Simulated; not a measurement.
# AgCl: response to strain

AgCl is deformed so: equal xx and yy strain of -2 %. What stress and forces result, by LAPW, PAW and all-electron datasets made for the crystal?

Computed with an electronic-structure code (DFT PBEsol, scalar-relativistic, unless a step's input says otherwise).

## 1. The system as given

It takes space group Pm-3m (No. 221, cubic). Conventional cell: a = 3.434 Å, b = 3.434 Å, c = 3.434 Å, α = 90.00°, β = 90.00°, γ = 90.00°. Around Ag (site symmetry m-3m) lie 8 Cl at 2.97 Å. Around Cl (site symmetry m-3m) lie 8 Ag at 2.97 Å.

Structure file:

```
Ag Cl
1.0
     3.43397    0.00000    0.00000
     0.00000    3.43397    0.00000
     0.00000    0.00000    3.43397
Ag Cl
1 1
Direct
  0.00000 0.00000 0.00000
  0.50000 0.50000 0.50000
```

Atoms are numbered in the order of the input: Ag1, Cl2.

## 2. The deformed structure

Space group Pm-3m before, P4/mmm after.

## 3. All-electron LAPW

The input, input.yaml:

```yaml
crystal:
  lattice:
    - [3.36529354, 0.0, 0.0]
    - [0.0, 3.36529354, 0.0]
    - [0.0, 0.0, 3.433973]
  atoms:
    - { symbol: Ag, position: [0.0, 0.0, 0.0] }
    - { symbol: Cl, position: [0.5, 0.5, 0.5] }
kpoints:
  mp_grid: { grid: [9, 9, 9] }
  band_path:
    path:
      - [0.0, 0.0, 0.0]
      - [0.0, 0.5, 0.0]
      - [0.5, 0.5, 0.0]
      - [0.0, 0.0, 0.0]
      - [0.0, 0.0, 0.5]
      - [0.0, 0.5, 0.5]
      - [0.5, 0.5, 0.5]
      - [0.0, 0.0, 0.5]
      - [0.0, 0.5, 0.0]
    npoints: 5
scf:
  occupations: { method: fermi_dirac, width: 0.01 }
hamiltonian:
  xc: pbesol
  pseudopotentials: { kind: all_electron, lapw: { basis_error: 0.001 } }
output:
  forces: true
  stress: true
  eigenvalues: true
```

The run is started by

```
dft run input.yaml --threads 1 --pin off --max-ram 3072MiB --backend cpu --events-out ev --progress --plain --runs-dir out
```

The program printed (excerpt; [...] marks lines left out):

```text
LAPW: plane waves up to 7.016 Å⁻¹, error target 1.0e-3 eV per atom; small_component_spin mean_spin; Cl in spheres of 1.328 Å, 15 of its electrons in bands, Dirac shells []; Ag in spheres of 1.606 Å, 19 of its electrons in bands, Dirac shells []
[...]
Pseudopotentials: kind: all_electron
Pseudopotential: Ag, LAPW, valence charge 19, Koelling and Harmon's equation, gaussian nucleus
Pseudopotential: Cl, LAPW, valence charge 15, Koelling and Harmon's equation, gaussian nucleus
Functional definition: PBEsol
[...]
Crystal: 2 atoms, lattice volume = 38.890 Å³
Basis set: ecut = 187.55653917693007 eV, 251 PW (Γ), exchange–correlation at level 2
Bands: 21, of which v1, the nominal top of the filled ones, is band 17 counted from 1 (16 counted from 0)
Symmetry: 16 space group operations
Space group: P4/mmm (ITA 123), of the structure as read, at distance tolerance 3.4e-5 Å
k-points: 75 of 729
[...]
SCF iter   1: F=—  HF=-157128.130705 eV  |F-HF|=—  |Δ(HF+E_count)|=         —  Δρ=2.25e-2  dr2=4.28e-1  ethr=1.26e-3  ⟨swp⟩=2.1  Hψ=10214  notcnv=0
[...]
the basis was enlarged: its passes take 315.3 KiB over the memory plan, 1 of 1 planned eigensolver slots
[...]
SCF iter   8: F=-157127.856620 eV  HF=-157127.856620 eV  |F-HF|=2.34e-8  |Δ(HF+E_count)|=   8.48e-8  Δρ=1.33e-5  dr2=8.96e-8  ethr=7.67e-9  ⟨swp⟩=2.0  Hψ=4575  notcnv=0
[...]
NSCF: frozen V_eff on 41 k-points
SCF converged after 8 iterations
Free energy (F): -157127.856620 eV
[...]
E sigma→0 (E₀):  -157127.856620 eV
Fermi energy:    10.214800 eV
[...]
--- Forces (eV/Å), atoms counted from 1 ---
  atom   1  Ag    -0.00000000     0.00000000     0.00000000
  atom   2  Cl     0.00000000     0.00000000     0.00000000
[...]
--- Stress (GPa, compression-positive) ---
       -2.523880       0.000000       0.000000
        0.000000      -2.523880       0.000000
        0.000000       0.000000      -3.502604
  P = ⅓ Tr σ = -2.8501 GPa (-28.501 kbar)
--- Band table (eV; the first three rows and the last of 75) ---
  k-point 0: bands = ["-234.9026", "-174.1226", "-174.1151", "-174.1151", "-79.6221", "-43.1703", "-43.1703", "-43.1643", "-4.8261", "7.0518", "7.0846", "8.1045", "8.1045", "8.1298", "8.2151", "8.4175", "8.4175", "10.4244", "19.0703", "19.1866", "23.5875"]
[...]
```

It took 6.4 s on 1 thread of Intel Xeon 6975P-C (Granite Rapids), shared host; peak memory 0.36 GiB.

This run gives: pressure -2.85 GPa; gap 0.40 eV, indirect from Z to Γ.

## 4. Frozen-core PAW

The input, input.yaml:

```yaml
crystal:
  lattice:
    - [3.36529354, 0.0, 0.0]
    - [0.0, 3.36529354, 0.0]
    - [0.0, 0.0, 3.433973]
  atoms:
    - { symbol: Ag, position: [0.0, 0.0, 0.0] }
    - { symbol: Cl, position: [0.5, 0.5, 0.5] }
kpoints:
  mp_grid: { grid: [9, 9, 9] }
scf:
  occupations: { method: fermi_dirac, width: 0.01 }
hamiltonian:
  xc: pbesol
  pseudopotentials: { kind: paw }
output:
  forces: true
  stress: true
  eigenvalues: true
  efg: { contact_densities: true }
```

The run is started by

```
dft run input.yaml --threads 1 --pin off --max-ram 3072MiB --backend cpu --events-out ev --progress --plain --runs-dir out
```

The program printed (excerpt; [...] marks lines left out):

```text
Ag: output.efg is read without spin–orbit coupling, which moves field gradients at and beside such atoms by some per cent and up to a factor of two; PAW files take it under magnetization.noncollinear and magnetization.spin_orbit
[...]
Pseudopotentials: kind: paw
Pseudopotential: Ag, paw, valence charge 19, recommended cutoff 420 eV (normal)
Pseudopotential: Cl, paw, valence charge 7, recommended cutoff 420 eV (normal)
[... 1 set-up line as earlier in the session ...]
[...]
Crystal: 2 atoms, lattice volume = 38.890 Å³
Basis set: ecut = 420 eV, 747 PW (Γ), exchange–correlation on 48×48×48 points (8 copies of the dense FFT grid, shifted against one another)
Bands: 17, of which v1, the nominal top of the filled ones, is band 13 counted from 1 (12 counted from 0)
[... 2 set-up lines as earlier in the session ...]
k-points: 75 of 729
[...]
  atom   1  Ag    -0.00000000    -0.00000000     0.00000000
  atom   2  Cl     0.00000000    -0.00000000     0.00000000
[...]
--- Stress (GPa, compression-positive) ---
       -2.524114       0.000000       0.000000
        0.000000      -2.524114       0.000000
        0.000000       0.000000      -3.502190
  P = ⅓ Tr σ = -2.8501 GPa (-28.501 kbar)
--- PAW observables at the nuclei: V_zz in 10²¹ V/m², potentials from the cell's mean, atoms counted from 1 ---
  atom   1  Ag V_zz =    -0.255377   η = 0.0000   by run symmetry: allowed
            electrostatic potential = -7476.459063 V   contact ρ = 946924.297143 e/Å³
  atom   2  Cl V_zz =    +0.989964   η = 0.0000   by run symmetry: allowed
            electrostatic potential = -1779.175730 V   contact ρ = 24021.584546 e/Å³
--- Band table (eV; the first three rows and the last of 75) ---
  k-point 0: bands = ["-80.6214", "-44.1700", "-44.1700", "-44.1636", "-5.8272", "6.0543", "6.0874", "7.1075", "7.1075", "7.1326", "7.2161", "7.4185", "7.4185", "9.4239", "18.0707", "18.1870", "22.5898"]
[...]
```

It took 2.1 s on 1 thread of Intel Xeon 6975P-C (Granite Rapids), shared host; peak memory 0.4 GiB.

Result: pressure -2.85 GPa; gap on the k mesh 0.43 eV (an odd mesh misses the zone boundary); Vzz Ag1 -0.26 (η = 0.00), Cl2 0.99 (η = 0.00) (10²¹ V/m²).

## 5. Datasets made for this crystal

input.yaml: that of step 4 with these lines changed.

```diff
@@ -14,3 +14,3 @@
   xc: pbesol
-  pseudopotentials: { kind: paw }
+  pseudopotentials: { kind: all_electron, datasets: crystal }
 output:
```

The run is started by

```
dft run input.yaml --threads 1 --pin off --max-ram 3072MiB --backend cpu --events-out ev --progress --plain --runs-dir out
```

The program printed (excerpt; [...] marks lines left out):

```text
[...]
Ag: output.efg is read without spin–orbit coupling, which moves field gradients at and beside such atoms by some per cent and up to a factor of two; PAW files take it under magnetization.noncollinear and magnetization.spin_orbit
[...]
[... 1 set-up line as earlier in the session ...]
Pseudopotential: Ag, paw, valence charge 19, recommended cutoff 260 eV (normal), Koelling and Harmon's equation, gaussian nucleus
Pseudopotential: Cl, paw, valence charge 7, recommended cutoff 260 eV (normal), Koelling and Harmon's equation, gaussian nucleus
[... 1 set-up line as earlier in the session ...]
[...]
Crystal: 2 atoms, lattice volume = 38.890 Å³
Basis set: ecut = 260 eV, 373 PW (Γ), exchange–correlation on 36×36×40 points (8 copies of the dense FFT grid, shifted against one another)
Bands: 13, of which v1, the nominal top of the filled ones, is band 9 counted from 1 (8 counted from 0)
[... 1 set-up line as earlier in the session ...]
[...]
  atom   1  Ag    -0.00000000     0.00000000     0.00000000
  atom   2  Cl     0.00000000    -0.00000000     0.00000000
[...]
--- Stress (GPa, compression-positive) ---
       -2.522842       0.000000       0.000000
        0.000000      -2.522842       0.000000
        0.000000       0.000000      -3.501027
  P = ⅓ Tr σ = -2.8489 GPa (-28.489 kbar)
  It holds what live shells' own plane waves past their cutoff add
--- PAW observables at the nuclei: V_zz in 10²¹ V/m², potentials from the cell's mean, atoms counted from 1 ---
  atom   1  Ag V_zz =    -0.251019   η = 0.0000   by run symmetry: allowed
            electrostatic potential = -7474.496733 V   contact ρ = 946917.997024 e/Å³
  atom   2  Cl V_zz =    +0.983332   η = 0.0000   by run symmetry: allowed
            electrostatic potential = -1777.775047 V   contact ρ = 24046.219038 e/Å³
--- Band table (eV; the first three rows and the last of 75) ---
  k-point 0: bands = ["-4.8264", "7.0520", "7.0847", "8.1043", "8.1043", "8.1297", "8.2149", "8.4172", "8.4172", "10.4242", "19.0700"]
[...]
```

Run time: 4.5 s. Hardware: 1 thread of Intel Xeon 6975P-C (Granite Rapids), shared host; peak memory 0.47 GiB.

This run gives: pressure -2.85 GPa; gap on the k mesh 0.44 eV (an odd mesh misses the zone boundary); Vzz Ag1 -0.25 (η = 0.00), Cl2 0.98 (η = 0.00) (10²¹ V/m²).

## 6. Side by side

Stress (GPa, compression positive):

```
          method     xx     yy     zz    yz    xz    xy
            LAPW  -2.52  -2.52  -3.50  0.00  0.00  0.00
             PAW  -2.52  -2.52  -3.50  0.00  0.00  0.00
crystal datasets  -2.52  -2.52  -3.50  0.00  0.00  0.00
```

```
          method  pressure (GPa)  gap on the k mesh (eV)  Vzz Ag1 (10²¹ V/m²)  Vzz Cl2 (10²¹ V/m²)  SCF cycles, all passes
            LAPW           -2.85                    0.44                    –                    –                       8
             PAW           -2.85                    0.43                -0.26                 0.99                       6
crystal datasets           -2.85                    0.44                -0.25                 0.98                       8
```

## 7. Outcome

```
                                 quantity                                              value
                                 pressure  LAPW -2.85, PAW -2.85, crystal datasets -2.85 GPa
largest shear or deviatoric stress (LAPW)                                           0.65 GPa
```

What this shows: The largest part of the stress beyond the pressure is 0.65 GPa in size, in the zz component; the atoms are carried along and not relaxed. No run of the undeformed cell stands beside it, so the pressure holds what the given cell had before the change. PAW: stress within 0.01 GPa of LAPW. Crystal datasets: stress within 0.01 GPa of LAPW.
